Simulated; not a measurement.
# H₂Br (doublet): wave-function methods side by side at distance Br1–H2 along a hydrogen transfer = 1.577 Å, cc-pVDZ, part 2 of 2

Gaussian basis; cc-pVDZ, core rule «outside noble gas», up to 14 orbitals frozen. Earlier steps stand in the parts before.

### 9 CASSCF and MRCISD+Q, 3 electrons in 3 orbitals

Contents of in.yaml:

```yaml
crystal:
  periodic: [false, false, false]
  atoms:
    - {symbol: Br, position_ang: [0.000000, 0.000000, -1.339000]}
    - {symbol: H, position_ang: [0.000000, 0.000000, 0.238000]}
    - {symbol: H, position_ang: [0.000000, 0.000000, 1.101000]}
basis:
  gaussian: {orbitals: cc-pVDZ}
magnetization: {spin_polarized: false, initial_magnetization: 1}
correlation: {method: fic_mrcisd_q, electrons: outside_noble_gas, active_space: {window: {electrons: 3, orbitals: 3}}}
```

Command:

```
dft run in.yaml --threads 1 --pin off --events-out ev --progress --plain --max-ram 2560MiB --backend cpu
```

Log, cut to the lines that bear on the results:

```text
Functional definition: HF
  name "HF"
  cite "Fock, Z. Phys. 61, 126 (1930) doi:10.1007/BF01340294"
  parent pbe
[...]
401 factors; integrals over basis functions are off by at most 1.4e-3 eV
[...]
mean field -70027.06997589 eV, -2573.4473555611 hartree, gradient 5.3e-6 eV, S^2 0.750000; 0 other end points of the search recorded, 0 dependent functions left out
reference -70027.06997589 eV, -2573.4473555611 hartree; 19, 18 occupied and 18, 19 virtual orbitals, 401 factors
state -70027.76421763 eV, -2573.4728684745 hartree
contracted CI cycle   1: correlation 0.00000000 eV, 0.0000000000 hartree, residual 1.54e1 eV
contracted CI cycle   2: correlation -3.52004840 eV, -0.1293593927 hartree, residual 2.12e0 eV
contracted CI cycle   3: correlation -3.59003466 eV, -0.1319313404 hartree, residual 5.04e-1 eV
contracted CI cycle   4: correlation -3.59392379 eV, -0.1320742631 hartree, residual 1.23e-1 eV
[...]
contracted CI cycle   4: correlation -4.04943168 eV, -0.1488138696 hartree, residual 1.15e-1 eV
contracted CI cycle   5: correlation -4.04965465 eV, -0.1488220636 hartree, residual 2.82e-2 eV
contracted CI cycle   6: correlation -4.04966956 eV, -0.1488226112 hartree, residual 8.53e-3 eV
contracted CI cycle   7: correlation -4.04967106 eV, -0.1488226665 hartree, residual 2.94e-3 eV
contracted CI cycle   8: correlation -4.04967124 eV, -0.1488226730 hartree, residual 8.98e-4 eV
state -70027.23940722 eV, -2573.4535820477 hartree; corrected -70031.57782516 eV, -2573.6130159664 hartree
state -70027.23940722 eV, -2573.4535820477 hartree; corrected -70031.57782516 eV, -2573.6130159664 hartree
the orbitals are reached from a further start. From the first start the search ends at -70027.76421084 eV, -2573.4728682249 hartree
WARN: the results are in doubt because another end's mean lies 0.525 eV lower, and its corrected mean 0.009 eV higher
Total energy: -70031.57782516 eV, -2573.6130159664 hartree
In doubt: another end's mean lies 0.525 eV lower, and its corrected mean 0.009 eV higher
```

Wall time 2.7 s (1 thread of AMD EPYC 7R13, shared host).

From the report: 4 determinants; active occupations 1.99, 1.00, 0.01. The program marks this result as in doubt; its last lines say why.

### 10 CASSCF and NEVPT2, 3 electrons in 3 orbitals

in.yaml, as its differences from that of step 9:

```diff
@@ -9,2 +9,2 @@
 magnetization: {spin_polarized: false, initial_magnetization: 1}
-correlation: {method: fic_mrcisd_q, electrons: outside_noble_gas, active_space: {window: {electrons: 3, orbitals: 3}}}
+correlation: {method: sc_nevpt2, electrons: outside_noble_gas, active_space: {window: {electrons: 3, orbitals: 3}}}
```

The command is unchanged.

Log, cut to the lines that bear on the results:

```text
Functional definition: HF
  name "HF"
  cite "Fock, Z. Phys. 61, 126 (1930) doi:10.1007/BF01340294"
  parent pbe
[...]
401 factors; integrals over basis functions are off by at most 1.4e-3 eV
[...]
mean field -70027.06997589 eV, -2573.4473555611 hartree, gradient 5.3e-6 eV, S^2 0.750000; 0 other end points of the search recorded, 0 dependent functions left out
reference -70027.06997589 eV, -2573.4473555611 hartree; 19, 18 occupied and 18, 19 virtual orbitals, 401 factors
state -70027.76421763 eV, -2573.4728684745 hartree
state -70027.76421763 eV, -2573.4728684745 hartree; corrected -70031.02554114 eV, -2573.5927199028 hartree
state -70027.23940722 eV, -2573.4535820477 hartree
state -70027.23940722 eV, -2573.4535820477 hartree; corrected -70030.98920255 eV, -2573.5913844845 hartree
state -70027.76421763 eV, -2573.4728684745 hartree; corrected -70031.02554114 eV, -2573.5927199028 hartree
Total energy: -70031.02554114 eV, -2573.5927199028 hartree
```

Wall time 2 s (1 thread of AMD EPYC 7R13, shared host).

From the report: 9 determinants; active occupations 1.97, 1.00, 0.03.

### 11 CASSCF and MRCISD+Q, 9 electrons in 6 orbitals

in.yaml, as its differences from that of step 10:

```diff
@@ -9,2 +9,2 @@
 magnetization: {spin_polarized: false, initial_magnetization: 1}
-correlation: {method: sc_nevpt2, electrons: outside_noble_gas, active_space: {window: {electrons: 3, orbitals: 3}}}
+correlation: {method: fic_mrcisd_q, electrons: outside_noble_gas, active_space: {window: {electrons: 9, orbitals: 6}, shells: [{species: Br, l: s, shell: 4}, {species: Br, l: p, shell: 4}, {species: H, l: s, shell: 1}]}}
```

Same command.

Log, cut to the lines that bear on the results:

```text
Functional definition: HF
  name "HF"
  cite "Fock, Z. Phys. 61, 126 (1930) doi:10.1007/BF01340294"
  parent pbe
[...]
651 factors; integrals over basis functions are off by at most 2.4e-7 eV
[...]
mean field -70027.06999387 eV, -2573.4473562218 hartree, gradient 7.9e-6 eV, S^2 0.750000; 0 other end points of the search recorded, 0 dependent functions left out
reference -70027.06999387 eV, -2573.4473562218 hartree; 19, 18 occupied and 18, 19 virtual orbitals, 651 factors
state -70027.81661797 eV, -2573.4747941514 hartree
contracted CI cycle   1: correlation 0.00000000 eV, 0.0000000000 hartree, residual 1.53e1 eV
contracted CI cycle   2: correlation -3.45048287 eV, -0.1268029066 hartree, residual 2.46e0 eV
contracted CI cycle   3: correlation -3.54477475 eV, -0.1302680693 hartree, residual 5.05e-1 eV
contracted CI cycle   4: correlation -3.54891806 eV, -0.1304203333 hartree, residual 1.04e-1 eV
contracted CI cycle   5: correlation -3.54907435 eV, -0.1304260769 hartree, residual 1.95e-2 eV
contracted CI cycle   6: correlation -3.54907954 eV, -0.1304262673 hartree, residual 3.94e-3 eV
contracted CI cycle   7: correlation -3.54907975 eV, -0.1304262751 hartree, residual 8.16e-4 eV
state -70027.81661797 eV, -2573.4747941514 hartree; corrected -70031.56965277 eV, -2573.6127156364 hartree
Total energy: -70031.56965277 eV, -2573.6127156364 hartree
Checks for a lower state left out: starts, orbital_swaps
```

Run time: 2.1 s. Hardware: 1 thread of AMD EPYC 7R13, shared host.

From the report: 32 determinants; active occupations 2.00, 2.00, 2.00, 1.97, 1.00, 0.03.

### 12 CASSCF and NEVPT2, 9 electrons in 6 orbitals

Contents of in.yaml:

```yaml
crystal:
  periodic: [false, false, false]
  atoms:
    - {symbol: Br, position_ang: [0.000000, 0.000000, -1.339000]}
    - {symbol: H, position_ang: [0.000000, 0.000000, 0.238000]}
    - {symbol: H, position_ang: [0.000000, 0.000000, 1.101000]}
basis:
  gaussian: {orbitals: cc-pVDZ}
magnetization: {spin_polarized: false, initial_magnetization: 1}
correlation: {method: sc_nevpt2, electrons: outside_noble_gas, active_space: {window: {electrons: 9, orbitals: 6}, shells: [{species: Br, l: s, shell: 4}, {species: Br, l: p, shell: 4}, {species: H, l: s, shell: 1}]}}
```

The command is unchanged.

Log:

```text
Functional definition: HF
  name "HF"
  cite "Fock, Z. Phys. 61, 126 (1930) doi:10.1007/BF01340294"
  parent pbe
  exchange = exact_x
  correlation = 0
651 factors; integrals over basis functions are off by at most 2.4e-7 eV
mean field evaluation 1: about -70026.6881 eV, gradient 8.0e0 eV
mean field evaluation 2: about -70026.6885 eV, gradient 8.0e0 eV
mean field evaluation 4: about -70027.0645 eV, gradient 7.3e-1 eV
mean field evaluation 8: about -70027.0700 eV, gradient 4.4e-3 eV
mean field -70027.06999387 eV, -2573.4473562218 hartree, gradient 7.9e-6 eV, S^2 0.750000; 0 other end points of the search recorded, 0 dependent functions left out
reference -70027.06999387 eV, -2573.4473562218 hartree; 19, 18 occupied and 18, 19 virtual orbitals, 651 factors
state -70027.81661797 eV, -2573.4747941514 hartree
state -70027.81661797 eV, -2573.4747941514 hartree; corrected -70030.70609398 eV, -2573.5809804363 hartree
Total energy: -70030.70609398 eV, -2573.5809804363 hartree
Checks for a lower state left out: starts, orbital_swaps
```

Run time: 1.4 s. Hardware: 1 thread of AMD EPYC 7R13, shared host.

From the report: 32 determinants; active occupations 2.00, 2.00, 2.00, 1.97, 1.00, 0.03.

### 13 How many determinants matter

Natural occupations of the CASSCF valence state about the gap (report; correlated orbitals 1 to 6): 2.000, 2.000, 1.999, 1.968, 1.001, 0.033. The count of effectively unpaired electrons, Σ n²(2 − n)², is 1.01; a single determinant of this spin has 1.

### 14 Misses and costs

The yardstick is UCCSDT(Q), where the cluster series has nearly closed. Rows without a time come out of other runs: HF, MP2 and CCSD of CCSD(T), CCSDT of CCSDT(Q), CASSCF and MRCISD of the multireference runs. The times of RCCSD(T), UCCSD(T) include forces.

Differences are taken before rounding.

| method | energy from the lowest RHF (kcal/mol) | from UCCSDT(Q) (kcal/mol) | time |
| --- | --- | --- | --- |
| RHF | 0.00 | +103.70 |  |
| UHF | -6.19 | +97.51 |  |
| RMP2 | -89.96 | +13.74 |  |
| UMP2 | -88.91 | +14.79 |  |
| CISD | -97.21 | +6.49 | 1.3 s |
| RCCSD | -101.88 | +1.82 |  |
| UCCSD | -101.99 | +1.71 |  |
| RCCSD(T) | -103.34 | +0.36 | 1.4 s |
| UCCSD(T) | -103.36 | +0.34 | 3.1 s |
| BCCD(T) | -103.34 | +0.36 | 2.3 s |
| RCCSDT | -103.54 | +0.16 |  |
| UCCSDT | -103.57 | +0.13 |  |
| RCCSDT(Q) | -103.68 | +0.02 | 8.6 s |
| UCCSDT(Q) | -103.70 | 0 | 7 s |
| CASSCF pair | -16.01 | +87.69 |  |
| NEVPT2 pair | -91.22 | +12.48 | 2 s |
| CASSCF valence | -17.22 | +86.48 |  |
| NEVPT2 valence | -83.85 | +19.85 | 1.4 s |
| MRCISD valence | -99.06 | +4.64 |  |
| MRCISD+Q valence | -103.77 | -0.06 | 2.1 s |

Among the levels timed on like hardware and quicker than the yardstick, those that no quicker one beats, quickest first: CISD (1.3 s, +6.49 kcal/mol); RCCSD(T) (1.4 s, +0.36 kcal/mol); MRCISD+Q valence (2.1 s, -0.06 kcal/mol).

Not comparable, so not listed: CASSCF and MRCISD+Q, 3 electrons in 3 orbitals (they don't share determinant, frozen orbitals or solution with the rows shown, or repeat one).

### 15 What came out

The summary covers parts 1 to 2.

```
                         quantity                                                                     value
   UCCSDT(Q) below the RHF energy                                                                -4.4969 eV
              RMP2 from UCCSDT(Q)                                                           +13.74 kcal/mol
              UMP2 from UCCSDT(Q)                                                           +14.79 kcal/mol
             RCCSD from UCCSDT(Q)                                                            +1.82 kcal/mol
          RCCSD(T) from UCCSDT(Q)                                                            +0.36 kcal/mol
          UCCSD(T) from UCCSDT(Q)                                                            +0.34 kcal/mol
         RCCSDT(Q) from UCCSDT(Q)                                                            +0.02 kcal/mol
       NEVPT2 pair from UCCSDT(Q)                                                           +12.48 kcal/mol
    NEVPT2 valence from UCCSDT(Q)                                                           +19.85 kcal/mol
  MRCISD+Q valence from UCCSDT(Q)                                                            -0.06 kcal/mol
levels within 1 kcal/mol (43 meV)  RCCSD(T), UCCSD(T), BCCD(T), RCCSDT, UCCSDT, RCCSDT(Q), MRCISD+Q valence
                    T1 diagnostic                                                                     0.019
   effectively unpaired electrons                                                                      1.01
```

What this shows: RCCSD(T) lands +0.36 kcal/mol from the yardstick (0.3 % of the correlation energy). One determinant dominates. Of the multireference levels listed MRCISD+Q valence comes nearest in total energy (-0.06 kcal/mol), which doesn't show that its space is the better one. These misses are within one basis, not against nature; the frozen cores of restricted and unrestricted runs differ, which can shift their rows.

MRCISD+Q valence reaches 0.06 kcal/mol from the reference in 2.1 s, where UCCSDT(Q) took 7 s; the quickest level in the cost chart, CISD, takes 1.3 s and misses by 6.49 kcal/mol.
